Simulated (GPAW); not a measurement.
**FeB2: single point with PBEsol**

The system is FeB2.

```
Fe B
1.0
     6.09000    0.00000    0.00000
    -1.52250    2.63705    0.00000
     0.00000    0.00000    3.03500
Fe B
2 4
Direct
  0.00000 0.00000 0.00000
  0.50000 0.00000 0.00000
  0.33333 0.33333 0.50000
  0.83333 0.33333 0.50000
  0.16667 0.66667 0.50000
  0.66667 0.66667 0.50000
```

```json
{
 "Program": "GPAW 26.7.0",
 "Task": "single point",
 "Functional": "PBEsol",
 "Potentials or basis": "PAW data sets generated in the run's folder for this functional",
 "Cutoff": "800 eV",
 "Basis": "pw",
 "k mesh": "7 × 7 × 6",
 "Occupations": "fermi-dirac, width 0.05 eV",
 "Spin": "collinear spin, antiferromagnetic start",
 "Starting moments": "[3.0, -3.0, 0.0, 0.0, 0.0, 0.0] μB",
 "Maxiter": "150"
}
```

```yaml
Pressure: -24.4 GPa
Largest_force: 0.022 eV/Å
Band_gap_on_the_k_mesh: none (metal or under the smearing width)
Net_moment: 0.00 μB per cell
Site_moments: Fe +1.27, -1.27; B -0.00, +0.00 μB
```

Forces in eV/Å, atoms in the order of the input:
```
Fe   0.000  0.000  0.000
Fe   0.000  0.000  0.000
B   -0.019 -0.011  0.000
B   -0.019 -0.011  0.000
B    0.019  0.011  0.000
B    0.019  0.011  0.000
```

Stress tensor (GPa, compression positive):
```
-20.43   2.39   0.00
  2.39 -23.19   0.00
  0.00   0.00 -29.44
```

Levels at points of the mesh, in eV from the Fermi level:
Spin up:
| k point | band 11 | band 12 | band 13 | band 14 | band 15 | band 16 | band 17 | band 18 |
| --- | --- | --- | --- | --- | --- | --- | --- | --- |
| (0.00, 0.00, 0.00) | -1.85 | -1.04 | -0.75 | -0.63 | -0.15 | 1.76 | 1.78 | 3.73 |
| (0.00, 0.00, 0.50) | -1.74 | -1.35 | -0.73 | -0.73 | -0.26 | 0.12 | 1.15 | 1.62 |
Spin down:
```tsv
k point	band 10	band 11	band 12	band 13	band 14	band 15	band 16	band 17	band 18	band 19
(0.00, 0.00, 0.00)	-2.25	-1.85	-1.04	-0.75	-0.63	-0.15	1.76	1.78	3.73	4.73
(0.00, 0.00, 0.50)	-1.94	-1.74	-1.35	-0.73	-0.73	-0.26	0.12	1.15	1.62	2.13
```

Wall time 4.9 min on 1 thread of Intel(R) Xeon(R) 6975P-C (Granite Rapids) (shared host), peak memory 0.49 GiB.
